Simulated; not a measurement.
# GeClO (doublet): PBE, r2SCAN, PBE0, B3LYP, r2SCAN0 over vertical spin and charge gaps and displaced geometries, cc-pVDZ, part 2 of 3

Gaussian basis; cc-pVDZ, all electrons in the functionals.

## (14) PBE0, charge 0, doublet

in.yaml

```yaml
crystal:
  periodic: [false, false, false]
  atoms:
    - {symbol: Cl, position_ang: [0.000000, 0.243476, 1.644766]}
    - {symbol: O, position_ang: [0.000000, 0.878551, -1.605214]}
    - {symbol: Ge, position_ang: [0.000000, -0.312338, -0.449193]}
basis:
  gaussian: {orbitals: cc-pVDZ}
magnetization: {spin_polarized: true, initial_magnetization: 1}
hamiltonian: {xc: {name: PBE0}}
output: {forces: true, orbitals: {seedname: orbitals}}
```

Command:

```sh
dft run in.yaml --threads 1 --pin off --events-out ev --progress --plain --max-ram 2393MiB
```

Output:

```text
Functional definition: PBE0
  name "PBE0"
  cite "Adamo & Barone, J. Chem. Phys. 110, 6158 (1999) doi:10.1063/1.478522"
  cite "Perdew, Burke & Ernzerhof, Phys. Rev. Lett. 77, 3865 (1996) doi:10.1103/PhysRevLett.77.3865"
  parent pbe
  parameter a = 0.25
  parameter kappa = 0.804
  parameter beta = 0.06672455060314922
  exchange = (1 - a)*pbe_x(kappa = kappa, mu = beta*pi^2/3) + a*exact_x
  correlation = pbe_c(beta = beta)
654 factors; integrals over basis functions are off by at most 6.0e-4 eV
mean field evaluation 1: about -71065.0108 eV, gradient 4.3e1 eV
mean field evaluation 2: about -70951.4532 eV, gradient 1.3e2 eV
mean field evaluation 4: about -71072.8707 eV, gradient 9.6e0 eV
mean field evaluation 8: about -71073.4319 eV, gradient 1.8e-1 eV
mean field evaluation 16: about -71073.4668 eV, gradient 1.5e-3 eV
mean field -71073.46678486 eV, -2611.9017290175 hartree, gradient 2.0e-5 eV, S^2 0.760187; 2 other end points of the search recorded, 0 dependent functions left out
the calculation of the forces begins
reference -71073.46680344 eV, -2611.9017297005 hartree; 29, 28 occupied and 30, 31 virtual orbitals, 654 factors
Total energy: -71073.46680344 eV, -2611.9017297005 hartree
Atom 0 at     0.000000     0.243476     1.644766 Å, force    -0.000000     0.096135     0.305994 eV/Å
Atom 1 at     0.000000     0.878551    -1.605214 Å, force    -0.000000     0.481108    -0.440801 eV/Å
Atom 2 at     0.000000    -0.312338    -0.449193 Å, force     0.000000    -0.577243     0.134807 eV/Å
Dipole moment:     0.000000    -0.431902     0.152510 e Å
```

Run time: 4.2 s. Hardware: 1 thread of Arm Neoverse V1, shared host.

From the report: ⟨S²⟩ of the determinant 0.760 (pure doublet: 0.75).

Orbitals, density, ELF and potential are computed afterwards from the orbital file.

Frontier orbitals at PBE0/cc-pVDZ (alpha spin), with the share of their density that lies nearest to each atom:

```csv
orbital,energy (eV),lies on
HOMO-1,-9.37,O2 58 %; Cl1 38 %
HOMO,-8.09,Ge3 51 %; Cl1 27 %; O2 21 %
LUMO,-2.41,Ge3 73 %; O2 18 %; Cl1 9 %
```

ELF in a plane through or near 3 of the atoms.

Values, 10 rows by 14 columns:
```
0.00 0.00 0.00 0.00 0.00 0.04 0.13 0.10 0.02 0.00 0.00 0.00 0.00 0.00
0.00 0.00 0.00 0.00 0.25 0.71 0.93 0.90 0.36 0.02 0.00 0.00 0.00 0.00
0.00 0.00 0.00 0.02 0.38 0.82 0.85 0.87 0.44 0.04 0.04 0.03 0.00 0.00
0.00 0.00 0.00 0.06 0.26 0.43 0.33 0.22 0.36 0.31 0.61 0.47 0.13 0.00
0.00 0.00 0.11 0.51 0.65 0.37 0.65 0.58 0.52 0.76 0.85 0.81 0.37 0.01
0.00 0.00 0.25 0.77 0.65 0.72 0.21 0.16 0.76 0.20 0.54 0.82 0.39 0.02
0.00 0.00 0.13 0.61 0.82 0.82 0.39 0.12 0.76 0.80 0.79 0.69 0.22 0.01
0.00 0.00 0.01 0.16 0.46 0.47 0.11 0.02 0.56 0.79 0.77 0.40 0.08 0.00
0.00 0.00 0.00 0.00 0.02 0.02 0.00 0.00 0.11 0.24 0.21 0.06 0.00 0.00
0.00 0.00 0.00 0.00 0.00 0.00 0.00 0.00 0.00 0.00 0.00 0.00 0.00 0.00
```
The map spans 8.7 Å across and 6.4 Å up, centred on the molecule. Atoms in the plane (x, y in Å): Cl1 (1.8, -0.3), O2 (-1.5, -0.4), Ge3 (-0.2, 0.6).

On the surface of density 0.002 e/bohr³ the electrostatic potential runs from -1.38 V near O2 to 2.15 V near Ge3.

The spin density lies nearest to O2 44 %; Ge3 39 %; Cl1 17 %.

## (15) PBE0, charge 0, quartet

in.yaml: that of step 14 with these lines changed.

```diff
@@ -8,3 +8,3 @@
   gaussian: {orbitals: cc-pVDZ}
-magnetization: {spin_polarized: true, initial_magnetization: 1}
+magnetization: {spin_polarized: true, initial_magnetization: 3}
 hamiltonian: {xc: {name: PBE0}}
```

Launched as before.

Output:

```text
Functional definition: PBE0
  name "PBE0"
  cite "Adamo & Barone, J. Chem. Phys. 110, 6158 (1999) doi:10.1063/1.478522"
  cite "Perdew, Burke & Ernzerhof, Phys. Rev. Lett. 77, 3865 (1996) doi:10.1103/PhysRevLett.77.3865"
  parent pbe
  parameter a = 0.25
  parameter kappa = 0.804
  parameter beta = 0.06672455060314922
  exchange = (1 - a)*pbe_x(kappa = kappa, mu = beta*pi^2/3) + a*exact_x
  correlation = pbe_c(beta = beta)
654 factors; integrals over basis functions are off by at most 6.0e-4 eV
mean field evaluation 1: about -71058.2596 eV, gradient 4.4e1 eV
mean field evaluation 2: about -70913.2364 eV, gradient 1.4e2 eV
mean field evaluation 4: about -71068.6963 eV, gradient 1.3e1 eV
mean field evaluation 8: about -71069.6875 eV, gradient 5.0e-1 eV
mean field evaluation 16: about -71069.6907 eV, gradient 1.0e-3 eV
mean field evaluation 32: about -71069.7952 eV, gradient 5.5e-2 eV
mean field -71069.79733106 eV, -2611.7668790775 hartree, gradient 2.8e-6 eV, S^2 3.755521; 2 other end points of the search recorded, 0 dependent functions left out
the calculation of the forces begins
reference -71069.79735322 eV, -2611.7668798920 hartree; 30, 27 occupied and 29, 32 virtual orbitals, 654 factors
Total energy: -71069.79735322 eV, -2611.7668798920 hartree
Atom 0 at     0.000000     0.243476     1.644766 Å, force    -0.000000     0.103809     0.243646 eV/Å
Atom 1 at     0.000000     0.878551    -1.605214 Å, force    -0.000000     4.893318    -4.681233 eV/Å
Atom 2 at     0.000000    -0.312338    -0.449193 Å, force     0.000000    -4.997127     4.437588 eV/Å
Dipole moment:     0.000000    -0.169220    -0.159123 e Å
```

It took 11 s on 1 thread of Arm Neoverse V1, shared host.

From the report: ⟨S²⟩ of the determinant 3.756 (pure quartet: 3.75).

From charge 0, doublet: +354.0 kJ/mol.

## (16) PBE0, charge 1, singlet

in.yaml: that of step 15 with these lines changed.

```diff
@@ -8,3 +8,4 @@
   gaussian: {orbitals: cc-pVDZ}
-magnetization: {spin_polarized: true, initial_magnetization: 3}
+total_charge: 1
+magnetization: {spin_polarized: true, initial_magnetization: 0}
 hamiltonian: {xc: {name: PBE0}}
```

The command is unchanged.

Output:

```text
Functional definition: PBE0
  name "PBE0"
  cite "Adamo & Barone, J. Chem. Phys. 110, 6158 (1999) doi:10.1063/1.478522"
  cite "Perdew, Burke & Ernzerhof, Phys. Rev. Lett. 77, 3865 (1996) doi:10.1103/PhysRevLett.77.3865"
  parent pbe
  parameter a = 0.25
  parameter kappa = 0.804
  parameter beta = 0.06672455060314922
  exchange = (1 - a)*pbe_x(kappa = kappa, mu = beta*pi^2/3) + a*exact_x
  correlation = pbe_c(beta = beta)
651 factors; integrals over basis functions are off by at most 6.0e-4 eV
mean field evaluation 1: about -71042.7907 eV, gradient 6.6e1 eV
mean field evaluation 2: about -70843.2435 eV, gradient 1.5e2 eV
mean field evaluation 4: about -71058.0579 eV, gradient 2.7e1 eV
mean field evaluation 8: about -71062.8688 eV, gradient 2.6e-1 eV
mean field evaluation 16: about -71062.9001 eV, gradient 8.3e-4 eV
mean field evaluation 32: about -71062.9014 eV, gradient 3.0e-1 eV
mean field evaluation 64: about -71063.0566 eV, gradient 4.2e-3 eV
mean field evaluation 96: about -71061.9495 eV, gradient 5.0e0 eV
mean field -71063.05661226 eV, -2611.5191622309 hartree, gradient 3.5e-5 eV, S^2 0.546030; 7 other end points of the search recorded, 0 dependent functions left out
the calculation of the forces begins
reference -71063.05663168 eV, -2611.5191629443 hartree; 28, 28 occupied and 31, 31 virtual orbitals, 651 factors
Total energy: -71063.05663168 eV, -2611.5191629443 hartree
Atom 0 at     0.000000     0.243476     1.644766 Å, force     0.000000    -0.759189    -1.389004 eV/Å
Atom 1 at     0.000000     0.878551    -1.605214 Å, force    -0.000000     0.506531    -1.178316 eV/Å
Atom 2 at     0.000000    -0.312338    -0.449193 Å, force     0.000000     0.252658     2.567320 eV/Å
Dipole moment:     0.000000    -0.467190     0.026013 e Å
```

Wall time 14 s (1 thread of Arm Neoverse V1, shared host).

From the report: ⟨S²⟩ of the determinant 0.546 (pure singlet: 0.00). The determinant of PBE0 (⟨S²⟩ 0.55) is far from a pure spin state, so its energy mixes those of several spin states; that is harmless only where they are near-degenerate.

From charge 0, doublet: +1004.4 kJ/mol.

## (17) PBE0, charge 1, triplet

in.yaml: that of step 16 with these lines changed.

```diff
@@ -9,3 +9,3 @@
 total_charge: 1
-magnetization: {spin_polarized: true, initial_magnetization: 0}
+magnetization: {spin_polarized: true, initial_magnetization: 2}
 hamiltonian: {xc: {name: PBE0}}
```

The command is unchanged.

Output:

```text
Functional definition: PBE0
  name "PBE0"
  cite "Adamo & Barone, J. Chem. Phys. 110, 6158 (1999) doi:10.1063/1.478522"
  cite "Perdew, Burke & Ernzerhof, Phys. Rev. Lett. 77, 3865 (1996) doi:10.1103/PhysRevLett.77.3865"
  parent pbe
  parameter a = 0.25
  parameter kappa = 0.804
  parameter beta = 0.06672455060314922
  exchange = (1 - a)*pbe_x(kappa = kappa, mu = beta*pi^2/3) + a*exact_x
  correlation = pbe_c(beta = beta)
651 factors; integrals over basis functions are off by at most 6.0e-4 eV
mean field evaluation 1: about -71040.8640 eV, gradient 6.7e1 eV
mean field evaluation 2: about -70848.2130 eV, gradient 1.4e2 eV
mean field evaluation 4: about -71054.6706 eV, gradient 3.5e1 eV
mean field evaluation 8: about -71062.5259 eV, gradient 2.8e0 eV
mean field evaluation 16: about -71062.6154 eV, gradient 1.8e-3 eV
mean field evaluation 32: about -71062.5406 eV, gradient 3.4e-1 eV
mean field -71062.61542460 eV, -2611.5029488833 hartree, gradient 1.1e-5 eV, S^2 2.009369; 1 other end points of the search recorded, 0 dependent functions left out
the calculation of the forces begins
reference -71062.61544383 eV, -2611.5029495901 hartree; 29, 27 occupied and 30, 32 virtual orbitals, 651 factors
Total energy: -71062.61544383 eV, -2611.5029495901 hartree
Atom 0 at     0.000000     0.243476     1.644766 Å, force     0.000000    -0.074141    -1.146793 eV/Å
Atom 1 at     0.000000     0.878551    -1.605214 Å, force    -0.000000     3.425013    -2.919861 eV/Å
Atom 2 at     0.000000    -0.312338    -0.449193 Å, force     0.000000    -3.350872     4.066654 eV/Å
Dipole moment:     0.000000    -0.326273    -0.185951 e Å
```

Run time: 5.5 s. Hardware: 1 thread of Arm Neoverse V1, shared host.

From the report: ⟨S²⟩ of the determinant 2.009 (pure triplet: 2.00).

From charge 0, doublet: +1047.0 kJ/mol.

## (18) PBE0, displaced geometry v1

in.yaml

```yaml
crystal:
  periodic: [false, false, false]
  atoms:
    - {symbol: Cl, position_ang: [-0.027482, 0.220288, 1.677677]}
    - {symbol: O, position_ang: [-0.028315, 0.839221, -1.583456]}
    - {symbol: Ge, position_ang: [0.019649, -0.292358, -0.470049]}
basis:
  gaussian: {orbitals: cc-pVDZ}
magnetization: {spin_polarized: true, initial_magnetization: 1}
hamiltonian: {xc: {name: PBE0}}
output: {forces: true, orbitals: {seedname: orbitals}}
```

Launched as before.

Output:

```text
Functional definition: PBE0
  name "PBE0"
  cite "Adamo & Barone, J. Chem. Phys. 110, 6158 (1999) doi:10.1063/1.478522"
  cite "Perdew, Burke & Ernzerhof, Phys. Rev. Lett. 77, 3865 (1996) doi:10.1103/PhysRevLett.77.3865"
  parent pbe
  parameter a = 0.25
  parameter kappa = 0.804
  parameter beta = 0.06672455060314922
  exchange = (1 - a)*pbe_x(kappa = kappa, mu = beta*pi^2/3) + a*exact_x
  correlation = pbe_c(beta = beta)
654 factors; integrals over basis functions are off by at most 6.3e-4 eV
mean field evaluation 1: about -71065.2828 eV, gradient 4.3e1 eV
mean field evaluation 2: about -70964.9906 eV, gradient 1.3e2 eV
mean field evaluation 4: about -71072.7555 eV, gradient 9.4e0 eV
mean field evaluation 8: about -71073.2785 eV, gradient 8.3e-1 eV
mean field evaluation 16: about -71073.3212 eV, gradient 1.7e-3 eV
mean field -71073.32115141 eV, -2611.8963770870 hartree, gradient 7.6e-5 eV, S^2 0.757713; 0 other end points of the search recorded, 0 dependent functions left out
the calculation of the forces begins
reference -71073.32117028 eV, -2611.8963777804 hartree; 29, 28 occupied and 30, 31 virtual orbitals, 654 factors
Total energy: -71073.32117028 eV, -2611.8963777804 hartree
Atom 0 at    -0.027482     0.220288     1.677677 Å, force     0.004667    -0.061883    -0.152532 eV/Å
Atom 1 at    -0.028315     0.839221    -1.583456 Å, force    -0.112577     2.666877    -2.672392 eV/Å
Atom 2 at     0.019649    -0.292358    -0.470049 Å, force     0.107910    -2.604993     2.824924 eV/Å
Dipole moment:     0.022183    -0.446263     0.097977 e Å
```

Wall time 3.7 s (1 thread of Arm Neoverse V1, shared host).

From the report: ⟨S²⟩ of the determinant 0.758 (pure doublet: 0.75).

From charge 0, doublet: +14.1 kJ/mol.

## (19) PBE0, displaced geometry v2

in.yaml

```yaml
crystal:
  periodic: [false, false, false]
  atoms:
    - {symbol: Cl, position_ang: [0.072919, 0.256474, 1.641273]}
    - {symbol: O, position_ang: [-0.091956, 0.899923, -1.597114]}
    - {symbol: Ge, position_ang: [-0.015335, -0.323390, -0.449273]}
basis:
  gaussian: {orbitals: cc-pVDZ}
magnetization: {spin_polarized: true, initial_magnetization: 1}
hamiltonian: {xc: {name: PBE0}}
output: {forces: true, orbitals: {seedname: orbitals}}
```

Same command.

Output:

```text
Functional definition: PBE0
  name "PBE0"
  cite "Adamo & Barone, J. Chem. Phys. 110, 6158 (1999) doi:10.1063/1.478522"
  cite "Perdew, Burke & Ernzerhof, Phys. Rev. Lett. 77, 3865 (1996) doi:10.1103/PhysRevLett.77.3865"
  parent pbe
  parameter a = 0.25
  parameter kappa = 0.804
  parameter beta = 0.06672455060314922
  exchange = (1 - a)*pbe_x(kappa = kappa, mu = beta*pi^2/3) + a*exact_x
  correlation = pbe_c(beta = beta)
652 factors; integrals over basis functions are off by at most 6.0e-4 eV
mean field evaluation 1: about -71064.8554 eV, gradient 4.3e1 eV
mean field evaluation 2: about -70947.2649 eV, gradient 1.3e2 eV
mean field evaluation 4: about -71072.8287 eV, gradient 9.9e0 eV
mean field evaluation 8: about -71073.4413 eV, gradient 2.4e-1 eV
mean field evaluation 16: about -71073.4760 eV, gradient 1.3e-2 eV
mean field evaluation 32: about -71072.3878 eV, gradient 7.6e0 eV
mean field -71073.47598560 eV, -2611.9020671387 hartree, gradient 1.9e-5 eV, S^2 0.761368; 4 other end points of the search recorded, 0 dependent functions left out
the calculation of the forces begins
reference -71073.47600414 eV, -2611.9020678198 hartree; 29, 28 occupied and 30, 31 virtual orbitals, 652 factors
Total energy: -71073.47600414 eV, -2611.9020678198 hartree
Atom 0 at     0.072919     0.256474     1.641273 Å, force     0.009322     0.074541     0.225959 eV/Å
Atom 1 at    -0.091956     0.899923    -1.597114 Å, force    -0.004187     0.082158    -0.056812 eV/Å
Atom 2 at    -0.015335    -0.323390    -0.449273 Å, force    -0.005135    -0.156699    -0.169148 eV/Å
Dipole moment:     0.014399    -0.433304     0.137108 e Å
```

It took 4.9 s on 1 thread of Arm Neoverse V1, shared host.

From the report: ⟨S²⟩ of the determinant 0.761 (pure doublet: 0.75).

From charge 0, doublet: -0.9 kJ/mol.

The fields below are evaluated on a grid from the run's orbitals.

Frontier orbitals at PBE0/cc-pVDZ (alpha spin), with the share of their density that lies nearest to each atom:

| orbital | energy (eV) | lies on |
| --- | --- | --- |
| HOMO | -8.15 | Ge3 51 %; Cl1 28 %; O2 21 % |
| LUMO | -2.46 | Ge3 73 %; O2 18 %; Cl1 9 % |

ELF in a plane through or near 3 of the atoms.

Ten even steps from '0' (0.00) to '9' (0.96):
```
0000000000000000000000000000
0000000000000000000000000000
0000000000000000000000000000
0000000000000000112221000000
0000000011100000345542100000
0000001344431001578886420000
0000014677752002789997531000
0000136888873113787688742000
0000258841784223862448863000
0000258964762113752758864000
0000247877634521773129864000
0000135665326562577889863000
0000001233327662346787642000
0000000124423322323465431000
0000000125653345411133210000
0000000147898888410000000000
0000000147899999410000000000
0000000025789998410000000000
0000000001245543100000000000
0000000000001110000000000000
```
The map spans 8.7 Å across and 6.5 Å up, centred on the molecule. Atoms in the plane (x, y in Å): Cl1 (1.8, 0.3), O2 (-1.5, 0.4), Ge3 (-0.2, -0.6).

log10 of the density (e/Å³) in the same plane.

Values, 10 rows by 14 columns:
```
-4.0 -4.0 -4.0 -4.0 -4.0 -4.0 -4.0 -4.0 -4.0 -4.0 -4.0 -4.0 -4.0 -4.0
-4.0 -4.0 -4.0 -4.0 -3.3 -3.3 -3.6 -3.3 -2.7 -2.5 -2.5 -2.9 -3.6 -4.0
-4.0 -4.0 -3.4 -2.4 -1.8 -1.9 -2.3 -2.4 -1.7 -1.4 -1.5 -1.9 -2.6 -3.9
-4.0 -4.0 -2.2 -1.1 -0.2 -0.4 -1.1 -1.4 -0.7 -0.2 -0.2 -1.0 -1.8 -3.1
-4.0 -3.5 -1.6 -0.4  1.1  0.7 -0.4 -0.6 -0.1  1.3  1.5 -0.3 -1.4 -2.7
-4.0 -3.6 -1.8 -0.7  0.3  0.2  0.8  0.5 -0.1  0.4  0.4 -0.4 -1.4 -2.7
-4.0 -4.0 -2.5 -1.6 -0.9 -0.4  1.5  1.2 -0.5 -0.5 -0.6 -1.1 -1.9 -3.1
-4.0 -4.0 -3.2 -2.3 -1.4 -0.8 -0.1 -0.3 -0.9 -1.4 -1.5 -1.9 -2.6 -3.8
-4.0 -4.0 -3.7 -2.9 -2.1 -1.6 -1.2 -1.2 -1.7 -2.2 -2.6 -3.2 -3.9 -4.0
-4.0 -4.0 -4.0 -3.6 -2.8 -2.5 -2.2 -2.3 -2.6 -3.0 -3.6 -4.0 -4.0 -4.0
```
The map spans 8.7 Å across and 6.5 Å up, centred on the molecule. Atoms in the plane (x, y in Å): Cl1 (1.8, 0.3), O2 (-1.5, 0.4), Ge3 (-0.2, -0.6).

On the surface of density 0.002 e/bohr³ the electrostatic potential runs from -1.36 V near O2 to 2.14 V near Ge3.

The spin density lies nearest to O2 48 %; Ge3 36 %; Cl1 16 %.

## (20) B3LYP, charge 0, doublet

in.yaml

```yaml
crystal:
  periodic: [false, false, false]
  atoms:
    - {symbol: Cl, position_ang: [0.000000, 0.243476, 1.644766]}
    - {symbol: O, position_ang: [0.000000, 0.878551, -1.605214]}
    - {symbol: Ge, position_ang: [0.000000, -0.312338, -0.449193]}
basis:
  gaussian: {orbitals: cc-pVDZ}
magnetization: {spin_polarized: true, initial_magnetization: 1}
hamiltonian: {xc: {name: B3LYP}}
```

The command is unchanged.

Output, cut to the lines that bear on the results:

```text
Functional definition: B3LYP
  name "B3LYP"
  cite "Stephens, Devlin, Chabalowski & Frisch, J. Phys. Chem. 98, 11623 (1994) doi:10.1021/j100096a001"
  cite "Becke, Phys. Rev. A 38, 3098 (1988) doi:10.1103/PhysRevA.38.3098"
  cite "Lee, Yang & Parr, Phys. Rev. B 37, 785 (1988) doi:10.1103/PhysRevB.37.785"
  cite "Vosko, Wilk & Nusair, Can. J. Phys. 58, 1200 (1980) doi:10.1139/p80-159"
[...]
654 factors; integrals over basis functions are off by at most 6.0e-4 eV
[...]
mean field -71088.51138114 eV, -2612.4546077331 hartree, gradient 3.0e-5 eV, S^2 0.757988; 2 other end points of the search recorded, 0 dependent functions left out
reference -71088.51156022 eV, -2612.4546143142 hartree; 29, 28 occupied and 30, 31 virtual orbitals, 654 factors
Total energy: -71088.51156022 eV, -2612.4546143142 hartree
```

Run time: 3.6 s. Hardware: 1 thread of Arm Neoverse V1, shared host.

From the report: ⟨S²⟩ of the determinant 0.758 (pure doublet: 0.75).

## (21) B3LYP, charge 0, quartet

in.yaml: that of step 20 with these lines changed.

```diff
@@ -8,3 +8,3 @@
   gaussian: {orbitals: cc-pVDZ}
-magnetization: {spin_polarized: true, initial_magnetization: 1}
+magnetization: {spin_polarized: true, initial_magnetization: 3}
 hamiltonian: {xc: {name: B3LYP}}
```

Launched as before.

Output, cut to the lines that bear on the results:

```text
Functional definition: B3LYP
  name "B3LYP"
  cite "Stephens, Devlin, Chabalowski & Frisch, J. Phys. Chem. 98, 11623 (1994) doi:10.1021/j100096a001"
  cite "Becke, Phys. Rev. A 38, 3098 (1988) doi:10.1103/PhysRevA.38.3098"
  cite "Lee, Yang & Parr, Phys. Rev. B 37, 785 (1988) doi:10.1103/PhysRevB.37.785"
  cite "Vosko, Wilk & Nusair, Can. J. Phys. 58, 1200 (1980) doi:10.1139/p80-159"
[...]
654 factors; integrals over basis functions are off by at most 6.0e-4 eV
[...]
mean field -71084.60609829 eV, -2612.3110912355 hartree, gradient 3.9e-6 eV, S^2 3.755284; 2 other end points of the search recorded, 0 dependent functions left out
reference -71084.60628997 eV, -2612.3110982795 hartree; 30, 27 occupied and 29, 32 virtual orbitals, 654 factors
Total energy: -71084.60628997 eV, -2612.3110982795 hartree
```

It took 11 s on 1 thread of Arm Neoverse V1, shared host.

From the report: ⟨S²⟩ of the determinant 3.755 (pure quartet: 3.75).

From charge 0, doublet: +376.8 kJ/mol.

## (22) B3LYP, charge 1, singlet

in.yaml: that of step 21 with these lines changed.

```diff
@@ -8,3 +8,4 @@
   gaussian: {orbitals: cc-pVDZ}
-magnetization: {spin_polarized: true, initial_magnetization: 3}
+total_charge: 1
+magnetization: {spin_polarized: true, initial_magnetization: 0}
 hamiltonian: {xc: {name: B3LYP}}
```

Launched as before.

Output, cut to the lines that bear on the results:

```text
Functional definition: B3LYP
  name "B3LYP"
  cite "Stephens, Devlin, Chabalowski & Frisch, J. Phys. Chem. 98, 11623 (1994) doi:10.1021/j100096a001"
  cite "Becke, Phys. Rev. A 38, 3098 (1988) doi:10.1103/PhysRevA.38.3098"
  cite "Lee, Yang & Parr, Phys. Rev. B 37, 785 (1988) doi:10.1103/PhysRevB.37.785"
  cite "Vosko, Wilk & Nusair, Can. J. Phys. 58, 1200 (1980) doi:10.1139/p80-159"
[...]
651 factors; integrals over basis functions are off by at most 6.0e-4 eV
[...]
mean field -71078.10129006 eV, -2612.0720439421 hartree, gradient 1.7e-5 eV, S^2 0.445648; 5 other end points of the search recorded, 0 dependent functions left out
reference -71078.10147240 eV, -2612.0720506432 hartree; 28, 28 occupied and 31, 31 virtual orbitals, 651 factors
Total energy: -71078.10147240 eV, -2612.0720506432 hartree
```

It took 11 s on 1 thread of Arm Neoverse V1, shared host.

From the report: ⟨S²⟩ of the determinant 0.446 (pure singlet: 0.00).

From charge 0, doublet: +1004.4 kJ/mol.

## (23) B3LYP, charge 1, triplet

in.yaml: that of step 22 with these lines changed.

```diff
@@ -9,3 +9,3 @@
 total_charge: 1
-magnetization: {spin_polarized: true, initial_magnetization: 0}
+magnetization: {spin_polarized: true, initial_magnetization: 2}
 hamiltonian: {xc: {name: B3LYP}}
```

Launched as before.

Output, cut to the lines that bear on the results:

```text
Functional definition: B3LYP
  name "B3LYP"
  cite "Stephens, Devlin, Chabalowski & Frisch, J. Phys. Chem. 98, 11623 (1994) doi:10.1021/j100096a001"
  cite "Becke, Phys. Rev. A 38, 3098 (1988) doi:10.1103/PhysRevA.38.3098"
  cite "Lee, Yang & Parr, Phys. Rev. B 37, 785 (1988) doi:10.1103/PhysRevB.37.785"
  cite "Vosko, Wilk & Nusair, Can. J. Phys. 58, 1200 (1980) doi:10.1139/p80-159"
[...]
651 factors; integrals over basis functions are off by at most 6.0e-4 eV
[...]
mean field -71077.60595386 eV, -2612.0538406727 hartree, gradient 9.4e-6 eV, S^2 2.009060; 1 other end points of the search recorded, 0 dependent functions left out
reference -71077.60613694 eV, -2612.0538474007 hartree; 29, 27 occupied and 30, 32 virtual orbitals, 651 factors
Total energy: -71077.60613694 eV, -2612.0538474007 hartree
```

It took 4.8 s on 1 thread of Arm Neoverse V1, shared host.

From the report: ⟨S²⟩ of the determinant 2.009 (pure triplet: 2.00).

From charge 0, doublet: +1052.2 kJ/mol.

[end of part 2 of 3]
